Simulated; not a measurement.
# Te2Mo: a Te vacancy

What does a Te vacancy do to the electrons of Te2Mo (P-3m1 host)? The defect is relaxed in a supercell and its densities are compared with the perfect crystal's.

Program: an electronic-structure code. Level of theory: DFT PBE, scalar-relativistic, plane waves, PAW. These are calculated values, not measurements.

### Step 1. The system as given

It takes space group P-3m1 (No. 164, trigonal). The conventional cell has a = 3.560 Å, b = 3.560 Å, c = 24.811 Å, α = 90.00°, β = 90.00°, γ = 120.00°. Te (site symmetry 3m) has 3 Mo at 2.73 Å in its first shell of neighbours. Te (site symmetry 3m) has 3 Mo at 2.72 Å in its first shell of neighbours. Mo (site symmetry 3m) is surrounded by 6 Te at 2.72 to 2.73 Å.

Coordinates:

```
CELL_PARAMETERS angstrom
10.68117 0.00000 0.00000
-5.34059 9.25017 0.00000
0.00000 0.00000 24.81126
ATOMIC_POSITIONS crystal
Te 0.11111 0.22222 0.07937
Te 0.11111 0.55556 0.07937
Te 0.11111 0.88889 0.07937
Te 0.44444 0.22222 0.07937
Te 0.44444 0.55556 0.07937
Te 0.44444 0.88889 0.07937
Te 0.77778 0.22222 0.07937
Te 0.77778 0.55556 0.07937
Te 0.77778 0.88889 0.07937
Te 0.22222 0.11111 0.77636
Te 0.22222 0.44444 0.77636
Te 0.22222 0.77778 0.77636
Te 0.55556 0.11111 0.77636
Te 0.55556 0.44444 0.77636
Te 0.55556 0.77778 0.77636
Te 0.88889 0.11111 0.77636
Te 0.88889 0.44444 0.77636
Te 0.88889 0.77778 0.77636
Te 0.22222 0.11111 0.92063
Te 0.22222 0.44444 0.92063
Te 0.22222 0.77778 0.92063
Te 0.55556 0.11111 0.92063
Te 0.55556 0.44444 0.92063
Te 0.55556 0.77778 0.92063
Te 0.88889 0.11111 0.92063
Te 0.88889 0.44444 0.92063
Te 0.88889 0.77778 0.92063
Te 0.11111 0.22222 0.22364
Te 0.11111 0.55556 0.22364
Te 0.11111 0.88889 0.22364
Te 0.44444 0.22222 0.22364
Te 0.44444 0.55556 0.22364
Te 0.44444 0.88889 0.22364
Te 0.77778 0.22222 0.22364
Te 0.77778 0.55556 0.22364
Te 0.77778 0.88889 0.22364
Mo 0.11111 0.22222 0.84846
Mo 0.11111 0.55556 0.84846
Mo 0.11111 0.88889 0.84846
Mo 0.44444 0.22222 0.84846
Mo 0.44444 0.55556 0.84846
Mo 0.44444 0.88889 0.84846
Mo 0.77778 0.22222 0.84846
Mo 0.77778 0.55556 0.84846
Mo 0.77778 0.88889 0.84846
Mo 0.22222 0.11111 0.15154
Mo 0.22222 0.44444 0.15154
Mo 0.22222 0.77778 0.15154
Mo 0.55556 0.11111 0.15154
Mo 0.55556 0.44444 0.15154
Mo 0.55556 0.77778 0.15154
Mo 0.88889 0.11111 0.15154
Mo 0.88889 0.44444 0.15154
Mo 0.88889 0.77778 0.15154
```

The runs take a perfect supercell of 54 atoms; the defect goes to fractional position (0.111, 0.222, 0.079).

### Step 2. The perfect supercell

Input file input.yaml:

```yaml
crystal:
  lattice:
    - [10.681175, 0.0, 0.0]
    - [-5.340588, 9.250169, 0.0]
    - [0.0, 0.0, 24.811262]
  atoms:
    - { symbol: Te, position: [0.111111, 0.222222, 0.079371] }
    - { symbol: Te, position: [0.111111, 0.555556, 0.079371] }
    - { symbol: Te, position: [0.111111, 0.888889, 0.079371] }
    - { symbol: Te, position: [0.444444, 0.222222, 0.079371] }
    - { symbol: Te, position: [0.444444, 0.555556, 0.079371] }
    - { symbol: Te, position: [0.444444, 0.888889, 0.079371] }
    - { symbol: Te, position: [0.777778, 0.222222, 0.079371] }
    - { symbol: Te, position: [0.777778, 0.555556, 0.079371] }
    - { symbol: Te, position: [0.777778, 0.888889, 0.079371] }
    - { symbol: Te, position: [0.222222, 0.111111, 0.776361] }
    - { symbol: Te, position: [0.222222, 0.444444, 0.776361] }
    - { symbol: Te, position: [0.222222, 0.777778, 0.776361] }
    - { symbol: Te, position: [0.555556, 0.111111, 0.776361] }
    - { symbol: Te, position: [0.555556, 0.444444, 0.776361] }
    - { symbol: Te, position: [0.555556, 0.777778, 0.776361] }
    - { symbol: Te, position: [0.888889, 0.111111, 0.776361] }
    - { symbol: Te, position: [0.888889, 0.444444, 0.776361] }
    - { symbol: Te, position: [0.888889, 0.777778, 0.776361] }
    - { symbol: Te, position: [0.222222, 0.111111, 0.920629] }
    - { symbol: Te, position: [0.222222, 0.444444, 0.920629] }
    - { symbol: Te, position: [0.222222, 0.777778, 0.920629] }
    - { symbol: Te, position: [0.555556, 0.111111, 0.920629] }
    - { symbol: Te, position: [0.555556, 0.444444, 0.920629] }
    - { symbol: Te, position: [0.555556, 0.777778, 0.920629] }
    - { symbol: Te, position: [0.888889, 0.111111, 0.920629] }
    - { symbol: Te, position: [0.888889, 0.444444, 0.920629] }
    - { symbol: Te, position: [0.888889, 0.777778, 0.920629] }
    - { symbol: Te, position: [0.111111, 0.222222, 0.223639] }
    - { symbol: Te, position: [0.111111, 0.555556, 0.223639] }
    - { symbol: Te, position: [0.111111, 0.888889, 0.223639] }
    - { symbol: Te, position: [0.444444, 0.222222, 0.223639] }
    - { symbol: Te, position: [0.444444, 0.555556, 0.223639] }
    - { symbol: Te, position: [0.444444, 0.888889, 0.223639] }
    - { symbol: Te, position: [0.777778, 0.222222, 0.223639] }
    - { symbol: Te, position: [0.777778, 0.555556, 0.223639] }
    - { symbol: Te, position: [0.777778, 0.888889, 0.223639] }
    - { symbol: Mo, position: [0.111111, 0.222222, 0.848459] }
    - { symbol: Mo, position: [0.111111, 0.555556, 0.848459] }
    - { symbol: Mo, position: [0.111111, 0.888889, 0.848459] }
    - { symbol: Mo, position: [0.444444, 0.222222, 0.848459] }
    - { symbol: Mo, position: [0.444444, 0.555556, 0.848459] }
    - { symbol: Mo, position: [0.444444, 0.888889, 0.848459] }
    - { symbol: Mo, position: [0.777778, 0.222222, 0.848459] }
    - { symbol: Mo, position: [0.777778, 0.555556, 0.848459] }
    - { symbol: Mo, position: [0.777778, 0.888889, 0.848459] }
    - { symbol: Mo, position: [0.222222, 0.111111, 0.151541] }
    - { symbol: Mo, position: [0.222222, 0.444444, 0.151541] }
    - { symbol: Mo, position: [0.222222, 0.777778, 0.151541] }
    - { symbol: Mo, position: [0.555556, 0.111111, 0.151541] }
    - { symbol: Mo, position: [0.555556, 0.444444, 0.151541] }
    - { symbol: Mo, position: [0.555556, 0.777778, 0.151541] }
    - { symbol: Mo, position: [0.888889, 0.111111, 0.151541] }
    - { symbol: Mo, position: [0.888889, 0.444444, 0.151541] }
    - { symbol: Mo, position: [0.888889, 0.777778, 0.151541] }
basis:
  ecutwfc: 420
  fft_grid_basis: typed
kpoints:
  mp_grid: { grid: [3, 3, 1] }
hamiltonian:
  xc: pbe
  pseudopotentials: { kind: paw }
scf:
  occupations: { method: gaussian, width: 0.05 }
output:
  forces: true
  stress: false
  eigenvalues: true
  bader: false
  write_density: true
  volumetric_format: npy
```

Launch:

```console
dft run input.yaml --threads 8 --pin off --max-ram 16384MiB --backend cpu --events-out ev --progress --plain --runs-dir out
```

Output, cut to the lines that bear on the results:

```text
Warning: the atoms were moved onto the symmetric positions of the space group found under crystal.symmetry.tolerance 1.0e-5 (fractional; no operation is sought that the atoms, as they stand in a round, miss by more than twice it, and no atom is moved by as much as it), and the run uses [...]
Warning: RAYON_NUM_THREADS=8 ignored (pool sized by the plan → 8); use --threads N
[...]
Pseudopotentials: kind: paw
Pseudopotential: Te, paw, valence charge 16, recommended cutoff 420 eV (normal), Te.paw
Pseudopotential: Mo, paw, valence charge 14, recommended cutoff 420 eV (normal), Mo.paw
Functional definition: PBE
[...]
Crystal: 54 atoms, lattice volume = 2451.419 Å³
Basis set: ecut = 420 eV, 47837 PW (Γ), exchange–correlation on 144×144×360 points (8 copies of the dense FFT grid, shifted against one another)
[...]
SCF converged after 10 iterations
an eigenvalue changed by more than its tolerance at an iteration that met the thresholds in force, so the SCF went on 1 time: at the last check that was made one still changed by 18.07 meV, over its tolerance of 10.00 meV (output.eigenvalues, Limitations)
the last check of whether an eigenvalue changes by more than its tolerance under the output density was not made (no_room)
Free energy (F): -340501.168725 eV
[...]
E sigma→0 (E₀):  -340501.168725 eV
Fermi energy:    5.088568 eV
[...]
--- Forces (eV/Å), atoms counted from 1 ---
  atom   1  Te    -0.00000000     0.00000000    -0.21820615
  atom   2  Te    -0.00000000     0.00000000    -0.21820615
  atom   3  Te    -0.00000000     0.00000000    -0.21820615
  atom   4  Te    -0.00000000     0.00000000    -0.21820615
  atom   5  Te    -0.00000000     0.00000000    -0.21820615
  atom   6  Te    -0.00000000     0.00000000    -0.21820615
  atom   7  Te    -0.00000000     0.00000000    -0.21820615
  atom   8  Te    -0.00000000     0.00000000    -0.21820615
[...]
--- Band table (eV) ---
[...]
```

Run time: 29 s. Hardware: 8 threads of Intel Xeon 6975P-C (Granite Rapids), shared host; peak memory 14 GiB.

### Step 3. Relaxing the defect cell

Atoms within 3.2 Å of the site are nudged at random by about 0.03 Å, and the nearest get small starting moments, so that symmetry and spin can break.

input.yaml: that of step 2 with these lines changed.

```diff
@@ -6,11 +6,10 @@
   atoms:
-    - { symbol: Te, position: [0.111111, 0.222222, 0.079371] }
-    - { symbol: Te, position: [0.111111, 0.555556, 0.079371] }
-    - { symbol: Te, position: [0.111111, 0.888889, 0.079371] }
-    - { symbol: Te, position: [0.444444, 0.222222, 0.079371] }
-    - { symbol: Te, position: [0.444444, 0.555556, 0.079371] }
+    - { symbol: Te, position: [0.111111, 0.555556, 0.079371], spin: 0.5 }
+    - { symbol: Te, position: [0.111111, 0.888889, 0.079371], spin: 0.5 }
+    - { symbol: Te, position: [0.444444, 0.222222, 0.079371], spin: 0.5 }
+    - { symbol: Te, position: [0.444444, 0.555556, 0.079371], spin: 0.5 }
     - { symbol: Te, position: [0.444444, 0.888889, 0.079371] }
-    - { symbol: Te, position: [0.777778, 0.222222, 0.079371] }
+    - { symbol: Te, position: [0.777778, 0.222222, 0.079371], spin: 0.5 }
     - { symbol: Te, position: [0.777778, 0.555556, 0.079371] }
-    - { symbol: Te, position: [0.777778, 0.888889, 0.079371] }
+    - { symbol: Te, position: [0.777778, 0.888889, 0.079371], spin: 0.5 }
     - { symbol: Te, position: [0.222222, 0.111111, 0.776361] }
@@ -33,3 +32,3 @@
     - { symbol: Te, position: [0.888889, 0.777778, 0.920629] }
-    - { symbol: Te, position: [0.111111, 0.222222, 0.223639] }
+    - { symbol: Te, position: [0.111111, 0.222222, 0.223639], spin: 0.5 }
     - { symbol: Te, position: [0.111111, 0.555556, 0.223639] }
@@ -51,4 +50,4 @@
     - { symbol: Mo, position: [0.777778, 0.888889, 0.848459] }
-    - { symbol: Mo, position: [0.222222, 0.111111, 0.151541] }
-    - { symbol: Mo, position: [0.222222, 0.444444, 0.151541] }
+    - { symbol: Mo, position: [0.2206267793, 0.1099121254, 0.1519906495], spin: 0.5 }
+    - { symbol: Mo, position: [0.2170844852, 0.4421050707, 0.1513397897], spin: 0.5 }
     - { symbol: Mo, position: [0.222222, 0.777778, 0.151541] }
@@ -57,5 +56,7 @@
     - { symbol: Mo, position: [0.555556, 0.777778, 0.151541] }
-    - { symbol: Mo, position: [0.888889, 0.111111, 0.151541] }
+    - { symbol: Mo, position: [0.8871155235, 0.1164832643, 0.1509844767], spin: 0.5 }
     - { symbol: Mo, position: [0.888889, 0.444444, 0.151541] }
     - { symbol: Mo, position: [0.888889, 0.777778, 0.151541] }
+magnetization:
+  spin_polarized: true
 basis:
@@ -73,5 +74,10 @@
   stress: false
-  eigenvalues: true
+  eigenvalues: false
   bader: false
-  write_density: true
+  write_density: false
   volumetric_format: npy
+  populations: true
+relax:
+  adjacent_minimum: "off"
+  max_steps: 30
+  f_tol: 0.05
```

Launch:

```console
dft run input.yaml --threads 8 --pin off --max-ram 16384MiB --backend cpu --events-out ev --progress --plain --runs-dir out
```

Output:

```text
settings of this run that can trade accuracy for cost: output.eigenvalues: false. Do not mix this run's numbers with those of runs without the same settings; the input reference describes each key
Warning: RAYON_NUM_THREADS=8 ignored (pool sized by the plan → 8); use --threads N
Engine: dft, x86_64-unknown-linux-gnu
[... 4 set-up lines as earlier in the session ...]
  parameter kappa = 0.804
  parameter beta = 0.06672455060314922
  exchange = pbe_x(kappa = kappa, mu = beta*pi^2/3)
  correlation = pbe_c(beta = beta)
Crystal: 53 atoms, lattice volume = 2451.419 Å³
Basis set: ecut = 420 eV, 47837 PW (Γ), exchange–correlation on 144×144×360 points (8 copies of the dense FFT grid, shifted against one another)
Bands: 491, of which v1, the nominal top of the filled ones, is band 406 counted from 1 (405 counted from 0)
Symmetry: 1 space group operations
Space group: P1 (ITA 1), of the structure as read, at distance tolerance 1.3e-4 Å
Magnetic group: BNS 1.1 (UNI 1), of the structure as read, at distance tolerance 1.3e-4 Å
k-points: 5 of 9 (time reversal used)
Non-local potential: Te, projectors of the file, l = 0: 2, l = 1: 2, l = 2: 2, l = 3: 2
Non-local potential: Mo, projectors of the file, l = 0: 3, l = 1: 2, l = 2: 2, l = 3: 1
PAW form: soft (Blöchl's): semilocal exchange-correlation on the pseudo side does not see the compensation charge
PAW one-centre angular grid: Te, 590 points (default); XC on 64 Gauss nodes
PAW one-centre angular grid: Mo, 590 points (default); XC on 64 Gauss nodes
Starting moments: Σ|m| = 5 μB on 10 of 53 sites
Initial wavefunctions: pseudopotential atomic-orbital guess
Functional: x = pbe(κ = 0.804, μ = 0.2195149727645171), c = pbe(β = 0.06672455060314922)
SCF iter   1: F=—  HF=-333528.564894 eV  |F-HF|=—  |Δ(HF+E_count)|=         —  Δρ=1.87e-2 (↑1.87e-2 ↓1.77e-2)  dr2=4.34e1  dr2_m=2.03e-1  M=0.002 μB ∫|m|=1.904 μB  β_m=0.30  ethr=3.10e-3  ⟨swp⟩=8.0  Hψ=15879  notcnv=0  defer=130
Mixer restart at iter 1: flushing history
preconditioner: auto → Resta (q_TF=auto, 2.269 Å⁻¹)  ε∞=4.3  [insulator: Δε(μ)=0.175 eV  Ē_g=7.379 eV  σ=0.050 eV  W_gap=0.99  n_scr=472 (ndim 8)  ℏωp=13.4 eV  f_vac=0.416  D(μ)=0.12/eV (n_scr^D=0)  ε∞_Penn≈4.3  vacuum switching on, ρ_ref=3.9e-3 e/Å³]
spin=Collinear: Resta preconditioning applied to the charge; magnetization (m = ρ↑ − ρ↓) channel mixes plain (no charge-response kernel on spin).
SCF iter   2: F=—  HF=-333521.561440 eV  |F-HF|=—  |Δ(HF+E_count)|=    7.00e0  Δρ=9.67e-3 (↑9.67e-3 ↓9.09e-3)  dr2=1.50e1  dr2_m=1.06e-1  M=0.001 μB ∫|m|=1.644 μB  β_m=0.39  ethr=3.10e-3  ⟨swp⟩=2.8  Hψ=6262  notcnv=0  defer=765
SCF iter   3: F=—  HF=-333519.282199 eV  |F-HF|=—  |Δ(HF+E_count)|=    2.28e0  Δρ=6.19e-3 (↑6.19e-3 ↓6.05e-3)  dr2=4.95e0  dr2_m=4.40e-2  M=0.000 μB ∫|m|=1.339 μB  β_m=0.64  ethr=1.85e-3  ⟨swp⟩=2.3  Hψ=5057  notcnv=0  defer=765
SCF iter   4: F=—  HF=-333518.674834 eV  |F-HF|=—  |Δ(HF+E_count)|=   6.07e-1  Δρ=3.43e-3 (↑3.43e-3 ↓3.21e-3)  dr2=3.49e0  dr2_m=4.12e-3  M=0.000 μB ∫|m|=0.799 μB  β_m=0.53  ethr=6.09e-4  ⟨swp⟩=3.5  Hψ=7222  notcnv=0  defer=804
SCF iter   5: F=—  HF=-333518.508045 eV  |F-HF|=—  |Δ(HF+E_count)|=   1.67e-1  Δρ=1.89e-3 (↑1.86e-3 ↓1.89e-3)  dr2=9.65e-1  dr2_m=3.24e-3  M=0.000 μB ∫|m|=0.720 μB  β_m=0.48  ethr=4.30e-4  ⟨swp⟩=3.4  Hψ=5674  notcnv=0  defer=804
SCF iter   6: F=—  HF=-333518.456647 eV  |F-HF|=—  |Δ(HF+E_count)|=   5.14e-2  Δρ=8.59e-4 (↑6.23e-4 ↓8.59e-4)  dr2=1.04e-1  dr2_m=2.07e-3  M=0.000 μB ∫|m|=0.605 μB  β_m=0.49  ethr=1.19e-4  ⟨swp⟩=2.2  Hψ=6207  notcnv=0  defer=804
SCF iter   7: F=—  HF=-333518.463020 eV  |F-HF|=—  |Δ(HF+E_count)|=         —  Δρ=5.79e-4 (↑5.79e-4 ↓4.99e-4)  dr2=2.43e-2  dr2_m=4.18e-3  M=0.000 μB ∫|m|=0.331 μB  β_m=0.49  ethr=1.29e-5  ⟨swp⟩=2.2  Hψ=6485  notcnv=0  defer=804
[... 122 lines left out ...]
    - { symbol: Te, position: [0.8889086609215612, 0.7779403744665937, 0.9209633762286572] }
    - { symbol: Te, position: [0.11085404050457494, 0.22230302877935568, 0.22897111372905435] }
    - { symbol: Te, position: [0.11403791304491354, 0.5556995591758945, 0.22438602580952893] }
    - { symbol: Te, position: [0.11402938134218504, 0.8920780687930333, 0.22440347571174507] }
    - { symbol: Te, position: [0.4410692777500845, 0.21908034224719422, 0.22438965596877336] }
    - { symbol: Te, position: [0.4410329115221985, 0.5556625552743722, 0.22439827750177388] }
    - { symbol: Te, position: [0.44417947090784154, 0.8889543997095798, 0.2222912337239688] }
    - { symbol: Te, position: [0.777442056301034, 0.21909446144626368, 0.2244020845064871] }
    - { symbol: Te, position: [0.7775135689296955, 0.5556101634926699, 0.22304468351774281] }
    - { symbol: Te, position: [0.7774209750099319, 0.8920492174008677, 0.22438464393182775] }
    - { symbol: Mo, position: [0.11105737455337676, 0.2222314004482545, 0.8478180005211501] }
    - { symbol: Mo, position: [0.1110678578193035, 0.5555481109629642, 0.8480954501839452] }
    - { symbol: Mo, position: [0.11106536432686759, 0.8889346681457388, 0.8480945118184607] }
    - { symbol: Mo, position: [0.4443568275216472, 0.22222709660896528, 0.8480935250061169] }
    - { symbol: Mo, position: [0.44435560596449286, 0.5555401417424923, 0.8480958096824022] }
    - { symbol: Mo, position: [0.44438685095747804, 0.888901871957969, 0.84815833344149] }
    - { symbol: Mo, position: [0.777744055265102, 0.22222170422529786, 0.8480959573841856] }
    - { symbol: Mo, position: [0.7777158613215964, 0.555570425255646, 0.8481814923935344] }
    - { symbol: Mo, position: [0.777748129037659, 0.8889357955390133, 0.8480963697081455] }
    - { symbol: Mo, position: [0.2162000506344035, 0.11689377932119661, 0.15370756880965455] }
    - { symbol: Mo, position: [0.2162229148920586, 0.433037141768538, 0.1537052923948338] }
    - { symbol: Mo, position: [0.220496768335935, 0.7771475258173387, 0.15049932940029437] }
    - { symbol: Mo, position: [0.5560553708130687, 0.11262689273355811, 0.1504977849149833] }
    - { symbol: Mo, position: [0.5490834324381909, 0.44140607325577863, 0.15196046757992443] }
    - { symbol: Mo, position: [0.5559766802550212, 0.7770687709600796, 0.1504988861143234] }
    - { symbol: Mo, position: [0.9000937440567222, 0.1169260775406351, 0.15370941771413885] }
    - { symbol: Mo, position: [0.8917047831575777, 0.4413855790173387, 0.1519570752072851] }
    - { symbol: Mo, position: [0.8917360924063642, 0.7840306161799981, 0.1519595144474544] }
--- Löwdin populations: 53 sites ---
  site symbol       q [e]    m [muB]
     0     Te     15.9015    -0.0000
     1     Te     15.9015    -0.0000
     2     Te     15.9015    -0.0000
     3     Te     15.9015    -0.0000
     4     Te     15.8898    -0.0000
     5     Te     15.9015    -0.0000
     6     Te     15.8939     0.0000
     7     Te     15.9015    -0.0000
     8     Te     15.8875     0.0000
     9     Te     15.8875    -0.0000
    10     Te     15.8873     0.0000
    11     Te     15.8873     0.0000
    12     Te     15.8871    -0.0000
    13     Te     15.8873     0.0000
    14     Te     15.8875    -0.0000
    15     Te     15.8871     0.0000
    16     Te     15.8871    -0.0000
    17     Te     15.8863    -0.0000
    18     Te     15.8863    -0.0000
    19     Te     15.8895     0.0000
    20     Te     15.8895     0.0000
    21     Te     15.8872    -0.0000
    22     Te     15.8895    -0.0000
    23     Te     15.8863    -0.0000
    24     Te     15.8872    -0.0000
    25     Te     15.8872    -0.0000
    26     Te     15.8855     0.0000
    27     Te     15.8695     0.0000
    28     Te     15.8695     0.0000
    29     Te     15.8695     0.0000
    30     Te     15.8695     0.0000
    31     Te     15.8839    -0.0000
    32     Te     15.8695    -0.0000
    33     Te     15.9186     0.0000
    34     Te     15.8695     0.0000
    35     Mo     14.0307     0.0000
    36     Mo     14.0313    -0.0000
    37     Mo     14.0314     0.0000
    38     Mo     14.0313     0.0000
    39     Mo     14.0314     0.0000
    40     Mo     14.0316    -0.0000
    41     Mo     14.0313    -0.0000
    42     Mo     14.0314     0.0000
    43     Mo     14.0313     0.0000
    44     Mo     13.9930    -0.0000
    45     Mo     13.9931     0.0000
    46     Mo     14.0369     0.0000
    47     Mo     14.0370     0.0000
    48     Mo     14.0367    -0.0000
    49     Mo     14.0369    -0.0000
    50     Mo     13.9931    -0.0000
    51     Mo     14.0367    -0.0000
    52     Mo     14.0368     0.0000
  spilling = 0.004243 (of n_electrons = 812.000000)
settings of this run that can trade accuracy for cost: output.eigenvalues: false. Do not mix this run's numbers with those of runs without the same settings; the input reference describes each key
```

Run time: 12 min. Hardware: 8 threads of Intel Xeon 6975P-C (Granite Rapids), shared host; peak memory 11 GiB.

| step | energy from step 1 (eV) | largest force component (eV/Å) |
| --- | --- | --- |
| 1 | 0.000 | 1.021 |
| 2 | -0.003 | 1.034 |
| 3 | -0.322 | 0.189 |
| 4 | -0.326 | 0.020 |

(Part 1 of 3 ends here.)
